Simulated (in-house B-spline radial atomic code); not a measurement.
# Ra²⁹⁺: binding energies from hole states

Wanted: ΔSCF binding energies of Ra²⁹⁺.

Program: in-house B-spline radial atomic code version 1. Level of theory: Dirac-Hartree-Fock, average of configuration, Fermi nucleus, basis-set limit. These are calculated values, not measurements, unless marked.

## 1. What is computed

```
element       : radium (Z = 88)
charge        : +29
electrons     : 59
configuration : [Kr] 4d10 4f13
Hamiltonian   : Dirac-Coulomb
nucleus       : Fermi, rms radius 5.721 fm
```

Outer shells as boxes (Hund's rule):

[Kr] 4d10 4f13
```
[Kr] core
4d [↑↓][↑↓][↑↓][↑↓][↑↓]
4f [↑↓][↑↓][↑↓][↑↓][↑↓][↑↓][↑ ]
```

The boxes draw the filling by Hund's rule, which heavy ions in jj coupling don't follow; these runs average over all states of the configuration.

The run's settings:

```ini
Z = 88
electrons = 59.0
configuration = [Kr] 4d10 4f13
hamiltonian = dirac
method = hf
spin_polarised = False
nucleus = fermi
rms_radius = 5.7211
mass_number = 226
atomic_mass = 226.025408186
speed_of_light = 137.035999084
```

The reference is known from an earlier run: -24645.560504 hartree in all. Up to eight levels, counted from the top:

```csv
orbital,occupation,energy (eV),<r> (bohr)
3d5/2,6,-3979.72,0.1481
4s1/2,2,-2029.21,0.3403
4p1/2,2,-1878.36,0.3390
4p3/2,4,-1689.55,0.3704
4d3/2,4,-1445.86,0.3668
4d5/2,6,-1409.81,0.3765
4f5/2,5.57143,-1093.49,0.3619
4f7/2,7.42857,-1084.33,0.3665
```

## 2. The 1s hole

The settings differ from step 1 so:

```diff
@@ -1,4 +1,4 @@
 Z = 88
-electrons = 59.0
-configuration = [Kr] 4d10 4f13
+electrons = 58.0
+configuration = 1s1 2s2 2p6 3s2 3p6 3d10 4s2 4p6 4d10 4f13
 hamiltonian = dirac
```

Main fields of the result record, rounded:

```text
status: converged
scf [iteration, energy, orbital gradient]:
  - [1, -20577.0061578, 5.77]
  - [2, -20738.2864895, 2.34]
  - [3, -20767.89053, 0.722]
  - [4, -20770.9639778, 0.23]
  - [5, -20771.2168452, 0.0881]
  - [6, -20771.2710668, 0.00381]
  - [7, -20771.2711284, 0.000108]
  - [8, -20771.2711284, 8.35e-06]
  - [9, -20771.2711284, 3.41e-07]
energy [hartree]: {"total": -20771.2711284, "kinetic": 24476.2870398, "nuclear": -51851.0613535, "coulomb": 6934.00565063, "exact_exchange": -330.502465301}
breit [hartree]: {"gaunt": 18.70948, "retardation": -2.496494, "frequency_dependence": -0.4410852}
qed [hartree]: {"self_energy": 17.46242, "uehling": -3.937454, "wichmann_kroll": 0.1987395}
recoil [hartree]: 0.03146137
total_with_corrections [hartree]: -20741.7440667
orbitals [hartree, bohr; first row names the columns]:
  - ["name", "occ", "eps", "<r>"]
  - ["1s1/2", 1.0, -3937.1077, 0.014536]
  - ["2s1/2", 2.0, -760.27308, 0.059861]
  - ["2p1/2", 2.0, -737.44115, 0.04857]
  - ["2p3/2", 4.0, -619.51275, 0.058233]
  - ["3s1/2", 2.0, -216.25184, 0.15509]
  - ["3p1/2", 2.0, -204.75668, 0.14561]
  - ["3p3/2", 4.0, -177.4429, 0.16287]
  - ["3d3/2", 4.0, -157.6612, 0.14073]
  - ["3d5/2", 6.0, -151.97111, 0.14595]
  - ["4s1/2", 2.0, -77.69907, 0.33569]
  - ["4p1/2", 2.0, -72.32919, 0.3332]
  - ["4p3/2", 4.0, -65.034165, 0.36443]
  - ["4d3/2", 4.0, -55.9476, 0.35982]
  - ["4d5/2", 6.0, -54.535076, 0.3695]
  - ["4f5/2", 5.5714, -42.64813, 0.3538]
  - ["4f7/2", 7.4286, -42.284806, 0.35836]
sum_r [bohr^k]: {"-1": 589.2788, "1": 14.24091, "2": 5.051687}
energy_minus_base [hartree]: 3874.28938
energy_minus_base_with_corrections [hartree]: 3851.15238
```

Run time: 1.1 s. Hardware: 1 thread, shared host.

energy_minus_base is the energy less that of the reference run.

## 3. The 2s hole

The settings differ from step 2 so:

```diff
@@ -2,3 +2,3 @@
 electrons = 58.0
-configuration = 1s1 2s2 2p6 3s2 3p6 3d10 4s2 4p6 4d10 4f13
+configuration = 1s2 2s1 2p6 3s2 3p6 3d10 4s2 4p6 4d10 4f13
 hamiltonian = dirac
```

Results of the run:

```text
status: converged
scf [iteration, energy, orbital gradient]:
  - [1, -23711.8469009, 5.77]
  - [2, -23871.2924282, 2.31]
  - [3, -23900.2157866, 0.721]
  - [4, -23903.2273045, 0.231]
  - [5, -23903.4767352, 0.0866]
  - [6, -23903.529805, 0.00385]
  - [7, -23903.5298688, 0.000148]
  - [8, -23903.5298688, 6.86e-06]
  - [9, -23903.5298688, 3.34e-07]
energy [hartree]: {"total": -23903.5298688, "kinetic": 28449.8548817, "nuclear": -59060.4626666, "coulomb": 7080.41432923, "exact_exchange": -373.336413145}
breit [hartree]: {"gaunt": 33.40157, "retardation": -3.547775, "frequency_dependence": -0.8295384}
qed [hartree]: {"self_energy": 26.2965, "uehling": -6.137198, "wichmann_kroll": 0.310734}
recoil [hartree]: 0.03342471
total_with_corrections [hartree]: -23854.0021574
orbitals [hartree, bohr; first row names the columns]:
  - ["name", "occ", "eps", "<r>"]
  - ["1s1/2", 2.0, -3893.877, 0.014564]
  - ["2s1/2", 1.0, -755.45161, 0.060374]
  - ["2p1/2", 2.0, -727.82704, 0.049041]
  - ["2p3/2", 4.0, -613.41346, 0.058634]
  - ["3s1/2", 2.0, -214.99796, 0.15565]
  - ["3p1/2", 2.0, -203.24, 0.14647]
  - ["3p3/2", 4.0, -176.52634, 0.16354]
  - ["3d3/2", 4.0, -157.4278, 0.14108]
  - ["3d5/2", 6.0, -151.81517, 0.14623]
  - ["4s1/2", 2.0, -77.380008, 0.33682]
  - ["4p1/2", 2.0, -71.947731, 0.33472]
  - ["4p3/2", 4.0, -64.801172, 0.3656]
  - ["4d3/2", 4.0, -55.88526, 0.36033]
  - ["4d5/2", 6.0, -54.492412, 0.36989]
  - ["4f5/2", 5.5714, -42.700796, 0.35339]
  - ["4f7/2", 7.4286, -42.335857, 0.35794]
sum_r [bohr^k]: {"-1": 671.2379, "1": 14.21618, "2": 5.057903}
energy_minus_base [hartree]: 742.030635
energy_minus_base_with_corrections [hartree]: 738.894289
```

It took 1.1 s on 1 thread, shared host.

## 4. The 2p1/2 hole

In configurations, a minus sign after the shell means j = l − 1/2 and a plus sign j = l + 1/2; the count of electrons follows.

The settings differ from step 3 so:

```diff
@@ -2,3 +2,3 @@
 electrons = 58.0
-configuration = 1s2 2s1 2p6 3s2 3p6 3d10 4s2 4p6 4d10 4f13
+configuration = 1s2 2s2 2p-1 2p+4 3s2 3p6 3d10 4s2 4p6 4d10 4f13
 hamiltonian = dirac
```

Results of the run:

```text
status: converged
scf [iteration, energy, orbital gradient]:
  - [1, -23738.9688, 5.77]
  - [2, -23898.7305946, 2.31]
  - [3, -23927.8202452, 0.721]
  - [4, -23930.8468674, 0.231]
  - [5, -23931.0970859, 0.0867]
  - [6, -23931.1504402, 0.00385]
  - [7, -23931.1505046, 0.000138]
  - [8, -23931.1505047, 6.84e-06]
  - [9, -23931.1505047, 3.04e-07]
energy [hartree]: {"total": -23931.1505047, "kinetic": 28494.0118431, "nuclear": -59108.392929, "coulomb": 7057.46968159, "exact_exchange": -374.239100362}
breit [hartree]: {"gaunt": 32.01868, "retardation": -3.385303, "frequency_dependence": -0.8087683}
qed [hartree]: {"self_energy": 27.85219, "uehling": -6.490898, "wichmann_kroll": 0.3271922}
recoil [hartree]: 0.03630375
total_with_corrections [hartree]: -23881.6011075
orbitals [hartree, bohr; first row names the columns]:
  - ["name", "occ", "eps", "<r>"]
  - ["1s1/2", 2.0, -3898.4111, 0.014553]
  - ["2s1/2", 2.0, -755.25529, 0.060168]
  - ["2p1/2", 1.0, -731.2345, 0.049196]
  - ["2p3/2", 4.0, -615.64144, 0.058535]
  - ["3s1/2", 2.0, -215.41133, 0.15556]
  - ["3p1/2", 2.0, -203.16993, 0.14632]
  - ["3p3/2", 4.0, -176.78583, 0.16336]
  - ["3d3/2", 4.0, -157.36758, 0.14109]
  - ["3d5/2", 6.0, -151.96655, 0.14606]
  - ["4s1/2", 2.0, -77.478053, 0.3365]
  - ["4p1/2", 2.0, -71.939495, 0.3347]
  - ["4p3/2", 4.0, -64.865456, 0.36528]
  - ["4d3/2", 4.0, -55.873389, 0.36037]
  - ["4d5/2", 6.0, -54.52914, 0.36962]
  - ["4f5/2", 5.5714, -42.687998, 0.35349]
  - ["4f7/2", 7.4286, -42.324811, 0.35802]
sum_r [bohr^k]: {"-1": 671.7889, "1": 14.22243, "2": 5.056659}
energy_minus_base [hartree]: 714.409999
energy_minus_base_with_corrections [hartree]: 711.295339
```

Run time: 1.1 s. Hardware: 1 thread, shared host.

## 5. The 2p3/2 hole

The settings differ from step 4 so:

```diff
@@ -2,3 +2,3 @@
 electrons = 58.0
-configuration = 1s2 2s2 2p-1 2p+4 3s2 3p6 3d10 4s2 4p6 4d10 4f13
+configuration = 1s2 2s2 2p-2 2p+3 3s2 3p6 3d10 4s2 4p6 4d10 4f13
 hamiltonian = dirac
```

Results of the run:

```text
status: converged
scf [iteration, energy, orbital gradient]:
  - [1, -23852.5250476, 5.77]
  - [2, -24011.9694724, 2.31]
  - [3, -24040.9125597, 0.721]
  - [4, -24043.9257015, 0.231]
  - [5, -24044.1751599, 0.088]
  - [6, -24044.2282618, 0.00388]
  - [7, -24044.2283269, 0.000147]
  - [8, -24044.228327, 6.99e-06]
  - [9, -24044.228327, 3.04e-07]
energy [hartree]: {"total": -24044.2283269, "kinetic": 28913.1643217, "nuclear": -59659.8193946, "coulomb": 7079.42491301, "exact_exchange": -376.998167082}
breit [hartree]: {"gaunt": 33.20144, "retardation": -3.383418, "frequency_dependence": -0.6378657}
qed [hartree]: {"self_energy": 27.81481, "uehling": -6.541905, "wichmann_kroll": 0.3302145}
recoil [hartree]: 0.03560159
total_with_corrections [hartree]: -23993.4094512
orbitals [hartree, bohr; first row names the columns]:
  - ["name", "occ", "eps", "<r>"]
  - ["1s1/2", 2.0, -3893.8027, 0.014559]
  - ["2s1/2", 2.0, -754.09897, 0.060218]
  - ["2p1/2", 2.0, -728.89184, 0.049038]
  - ["2p3/2", 3.0, -614.68069, 0.058852]
  - ["3s1/2", 2.0, -215.23198, 0.15566]
  - ["3p1/2", 2.0, -203.31394, 0.14643]
  - ["3p3/2", 4.0, -176.45905, 0.16339]
  - ["3d3/2", 4.0, -157.50319, 0.14101]
  - ["3d5/2", 6.0, -151.73535, 0.14629]
  - ["4s1/2", 2.0, -77.432829, 0.33667]
  - ["4p1/2", 2.0, -71.965741, 0.33465]
  - ["4p3/2", 4.0, -64.787711, 0.36563]
  - ["4d3/2", 4.0, -55.904357, 0.36021]
  - ["4d5/2", 6.0, -54.477578, 0.36997]
  - ["4f5/2", 5.5714, -42.700714, 0.35338]
  - ["4f7/2", 7.4286, -42.334475, 0.35796]
sum_r [bohr^k]: {"-1": 678.0557, "1": 14.21757, "2": 5.058077}
energy_minus_base [hartree]: 601.332177
energy_minus_base_with_corrections [hartree]: 599.486995
```

Run time: 1.1 s. Hardware: 1 thread, shared host.

## 6. The 3s hole

The settings differ from step 5 so:

```diff
@@ -2,3 +2,3 @@
 electrons = 58.0
-configuration = 1s2 2s2 2p-2 2p+3 3s2 3p6 3d10 4s2 4p6 4d10 4f13
+configuration = 1s2 2s2 2p6 3s1 3p6 3d10 4s2 4p6 4d10 4f13
 hamiltonian = dirac
```

Results of the run:

```text
status: converged
scf [iteration, energy, orbital gradient]:
  - [1, -24250.2721075, 6.25]
  - [2, -24405.9207197, 3.02]
  - [3, -24433.255866, 0.856]
  - [4, -24436.1315542, 0.235]
  - [5, -24436.3740491, 0.12]
  - [6, -24436.4245241, 0.00395]
  - [7, -24436.4245896, 0.000181]
  - [8, -24436.4245897, 6.22e-06]
  - [9, -24436.4245897, 3.21e-07]
energy [hartree]: {"total": -24436.4245897, "kinetic": 29229.0717899, "nuclear": -60461.6381608, "coulomb": 7183.1061511, "exact_exchange": -386.964369917}
breit [hartree]: {"gaunt": 34.9918, "retardation": -3.690437, "frequency_dependence": -0.8076687}
qed [hartree]: {"self_energy": 27.57184, "uehling": -6.438696, "wichmann_kroll": 0.3253578}
recoil [hartree]: 0.03444749
total_with_corrections [hartree]: -24384.4379472
orbitals [hartree, bohr; first row names the columns]:
  - ["name", "occ", "eps", "<r>"]
  - ["1s1/2", 2.0, -3883.708, 0.014564]
  - ["2s1/2", 2.0, -748.77644, 0.060423]
  - ["2p1/2", 2.0, -721.76156, 0.049228]
  - ["2p3/2", 4.0, -608.32219, 0.058855]
  - ["3s1/2", 1.0, -214.14099, 0.15676]
  - ["3p1/2", 2.0, -201.28027, 0.1473]
  - ["3p3/2", 4.0, -174.9081, 0.16449]
  - ["3d3/2", 4.0, -155.83108, 0.14219]
  - ["3d5/2", 6.0, -150.37726, 0.14732]
  - ["4s1/2", 2.0, -77.094206, 0.33758]
  - ["4p1/2", 2.0, -71.64886, 0.33602]
  - ["4p3/2", 4.0, -64.547655, 0.36691]
  - ["4d3/2", 4.0, -55.647127, 0.36194]
  - ["4d5/2", 6.0, -54.27953, 0.37142]
  - ["4f5/2", 5.5714, -42.716301, 0.35389]
  - ["4f7/2", 7.4286, -42.356329, 0.35837]
sum_r [bohr^k]: {"-1": 687.1654, "1": 14.17085, "2": 5.065755}
energy_minus_base [hartree]: 209.135914
energy_minus_base_with_corrections [hartree]: 208.458499
```

Run time: 1.2 s. Hardware: 1 thread, shared host.

## 7. The 3p1/2 hole

The settings differ from step 6 so:

```diff
@@ -2,3 +2,3 @@
 electrons = 58.0
-configuration = 1s2 2s2 2p6 3s1 3p6 3d10 4s2 4p6 4d10 4f13
+configuration = 1s2 2s2 2p6 3s2 3p-1 3p+4 3d10 4s2 4p6 4d10 4f13
 hamiltonian = dirac
```

Results of the run:

```text
status: converged
scf [iteration, energy, orbital gradient]:
  - [1, -24262.1639854, 6.02]
  - [2, -24418.1981403, 2.96]
  - [3, -24445.6639157, 0.842]
  - [4, -24448.554236, 0.234]
  - [5, -24448.7977312, 0.117]
  - [6, -24448.8484839, 0.00394]
  - [7, -24448.8485509, 0.000173]
  - [8, -24448.8485509, 6.61e-06]
  - [9, -24448.8485509, 3.3e-07]
energy [hartree]: {"total": -24448.8485509, "kinetic": 29247.2171627, "nuclear": -60484.1260011, "coulomb": 7175.54831409, "exact_exchange": -387.48802661}
breit [hartree]: {"gaunt": 34.71664, "retardation": -3.660123, "frequency_dependence": -0.8114}
qed [hartree]: {"self_energy": 27.92797, "uehling": -6.519945, "wichmann_kroll": 0.3290903}
recoil [hartree]: 0.03510957
total_with_corrections [hartree]: -24396.8312156
orbitals [hartree, bohr; first row names the columns]:
  - ["name", "occ", "eps", "<r>"]
  - ["1s1/2", 2.0, -3884.5674, 0.014562]
  - ["2s1/2", 2.0, -749.38915, 0.060365]
  - ["2p1/2", 2.0, -721.88258, 0.049267]
  - ["2p3/2", 4.0, -608.77134, 0.05884]
  - ["3s1/2", 2.0, -213.6538, 0.15634]
  - ["3p1/2", 1.0, -202.03993, 0.14773]
  - ["3p3/2", 4.0, -175.35789, 0.16436]
  - ["3d3/2", 4.0, -155.6591, 0.14211]
  - ["3d5/2", 6.0, -150.61126, 0.14723]
  - ["4s1/2", 2.0, -77.187782, 0.33763]
  - ["4p1/2", 2.0, -71.577678, 0.3358]
  - ["4p3/2", 4.0, -64.58702, 0.36675]
  - ["4d3/2", 4.0, -55.654009, 0.36188]
  - ["4d5/2", 6.0, -54.303053, 0.37125]
  - ["4f5/2", 5.5714, -42.69075, 0.35411]
  - ["4f7/2", 7.4286, -42.374195, 0.35811]
sum_r [bohr^k]: {"-1": 687.4224, "1": 14.17541, "2": 5.065555}
energy_minus_base [hartree]: 196.711953
energy_minus_base_with_corrections [hartree]: 196.065231
```

Run time: 1.1 s. Hardware: 1 thread, shared host.

## 8. The 3p3/2 hole

The settings differ from step 7 so:

```diff
@@ -2,3 +2,3 @@
 electrons = 58.0
-configuration = 1s2 2s2 2p6 3s2 3p-1 3p+4 3d10 4s2 4p6 4d10 4f13
+configuration = 1s2 2s2 2p6 3s2 3p-2 3p+3 3d10 4s2 4p6 4d10 4f13
 hamiltonian = dirac
```

Results of the run:

```text
status: converged
scf [iteration, energy, orbital gradient]:
  - [1, -24289.4556516, 5.85]
  - [2, -24444.6526307, 2.85]
  - [3, -24471.7583212, 0.829]
  - [4, -24474.618364, 0.255]
  - [5, -24474.8604835, 0.109]
  - [6, -24474.9106341, 0.00405]
  - [7, -24474.9107037, 0.000157]
  - [8, -24474.9107038, 5.83e-06]
  - [9, -24474.9107038, 3.28e-07]
energy [hartree]: {"total": -24474.9107038, "kinetic": 29344.6960067, "nuclear": -60618.4502023, "coulomb": 7187.44891705, "exact_exchange": -388.605425299}
breit [hartree]: {"gaunt": 34.96501, "retardation": -3.659658, "frequency_dependence": -0.7655798}
qed [hartree]: {"self_energy": 27.9248, "uehling": -6.533543, "wichmann_kroll": 0.3298859}
recoil [hartree]: 0.03491128
total_with_corrections [hartree]: -24422.614876
orbitals [hartree, bohr; first row names the columns]:
  - ["name", "occ", "eps", "<r>"]
  - ["1s1/2", 2.0, -3883.4288, 0.014563]
  - ["2s1/2", 2.0, -748.83387, 0.060381]
  - ["2p1/2", 2.0, -721.66199, 0.049226]
  - ["2p3/2", 4.0, -608.06844, 0.058904]
  - ["3s1/2", 2.0, -213.4393, 0.15639]
  - ["3p1/2", 2.0, -201.51351, 0.14733]
  - ["3p3/2", 3.0, -175.24051, 0.16503]
  - ["3d3/2", 4.0, -155.78254, 0.14224]
  - ["3d5/2", 6.0, -150.15971, 0.14734]
  - ["4s1/2", 2.0, -77.15446, 0.33779]
  - ["4p1/2", 2.0, -71.65023, 0.33605]
  - ["4p3/2", 4.0, -64.512514, 0.36657]
  - ["4d3/2", 4.0, -55.638059, 0.36202]
  - ["4d5/2", 6.0, -54.261429, 0.37158]
  - ["4f5/2", 5.5714, -42.716455, 0.35396]
  - ["4f7/2", 7.4286, -42.330695, 0.35871]
sum_r [bohr^k]: {"-1": 688.949, "1": 14.16785, "2": 5.066278}
energy_minus_base [hartree]: 170.6498
energy_minus_base_with_corrections [hartree]: 170.28157
```

Wall time 1.1 s (1 thread, shared host).

## 9. The 3d3/2 hole

The settings differ from step 8 so:

```diff
@@ -2,3 +2,3 @@
 electrons = 58.0
-configuration = 1s2 2s2 2p6 3s2 3p-2 3p+3 3d10 4s2 4p6 4d10 4f13
+configuration = 1s2 2s2 2p6 3s2 3p6 3d-3 3d+6 4s2 4p6 4d10 4f13
 hamiltonian = dirac
```

Results of the run:

```text
status: converged
scf [iteration, energy, orbital gradient]:
  - [1, -24307.9521135, 5.77]
  - [2, -24464.1349216, 2.72]
  - [3, -24491.5388877, 0.831]
  - [4, -24494.4298941, 0.239]
  - [5, -24494.6738905, 0.107]
  - [6, -24494.7246534, 0.00392]
  - [7, -24494.7247214, 0.000135]
  - [8, -24494.7247214, 5.61e-06]
  - [9, -24494.7247214, 3.52e-07]
energy [hartree]: {"total": -24494.7247214, "kinetic": 29367.1539374, "nuclear": -60648.6303506, "coulomb": 7176.00516663, "exact_exchange": -389.253474919}
breit [hartree]: {"gaunt": 35.0789, "retardation": -3.694476, "frequency_dependence": -0.8025651}
qed [hartree]: {"self_energy": 27.98945, "uehling": -6.53405, "wichmann_kroll": 0.3299457}
recoil [hartree]: 0.03515
total_with_corrections [hartree]: -24442.322374
orbitals [hartree, bohr; first row names the columns]:
  - ["name", "occ", "eps", "<r>"]
  - ["1s1/2", 2.0, -3883.3327, 0.014565]
  - ["2s1/2", 2.0, -749.41802, 0.060382]
  - ["2p1/2", 2.0, -721.93241, 0.04922]
  - ["2p3/2", 4.0, -608.80002, 0.05886]
  - ["3s1/2", 2.0, -214.0585, 0.15626]
  - ["3p1/2", 2.0, -201.51032, 0.14726]
  - ["3p3/2", 4.0, -175.48073, 0.16431]
  - ["3d3/2", 3.0, -156.16429, 0.14283]
  - ["3d5/2", 6.0, -150.78134, 0.14713]
  - ["4s1/2", 2.0, -77.215637, 0.33755]
  - ["4p1/2", 2.0, -71.670211, 0.33591]
  - ["4p3/2", 4.0, -64.599036, 0.3667]
  - ["4d3/2", 4.0, -55.629474, 0.36132]
  - ["4d5/2", 6.0, -54.327492, 0.3711]
  - ["4f5/2", 5.5714, -42.660805, 0.35438]
  - ["4f7/2", 7.4286, -42.381348, 0.35799]
sum_r [bohr^k]: {"-1": 689.292, "1": 14.17868, "2": 5.066224}
energy_minus_base [hartree]: 150.835782
energy_minus_base_with_corrections [hartree]: 150.574072
```

Wall time 1.1 s (1 thread, shared host).

## 10. Binding energies

| hole | ΔSCF (eV) | with Breit, QED, recoil (eV) | −ε of the parent (eV) | −ε less ΔSCF (eV) |
| --- | --- | --- | --- | --- |
| 1s | 105424.8 | 104795.2 | 105508.8 | 83.97 |
| 2s | 20191.7 | 20106.3 | 20236.4 | 44.70 |
| 2p1/2 | 19440.1 | 19355.3 | 19490.1 | 49.99 |
| 2p3/2 | 16363.1 | 16312.9 | 16408.0 | 44.92 |
| 3s | 5690.88 | 5672.44 | 5710.87 | 19.99 |
| 3p1/2 | 5352.80 | 5335.21 | 5374.14 | 21.34 |
| 3p3/2 | 4643.62 | 4633.60 | 4662.35 | 18.73 |
| 3d3/2 | 4104.45 | 4097.33 | 4126.37 | 21.92 |

What this shows: Every ΔSCF value lies below −ε, since the other electrons relax into the hole: by 84.0 eV for 1s and 21.92 eV for 3d3/2. The difference of the 1s and 2p3/2 holes gives a Kα1 line at 88482.3 eV for this charge state (with Breit, QED and recoil). The spin-orbit splitting of the 2p hole is 3042.46 eV with those corrections. Values are for the free ion, measured from the vacuum level.
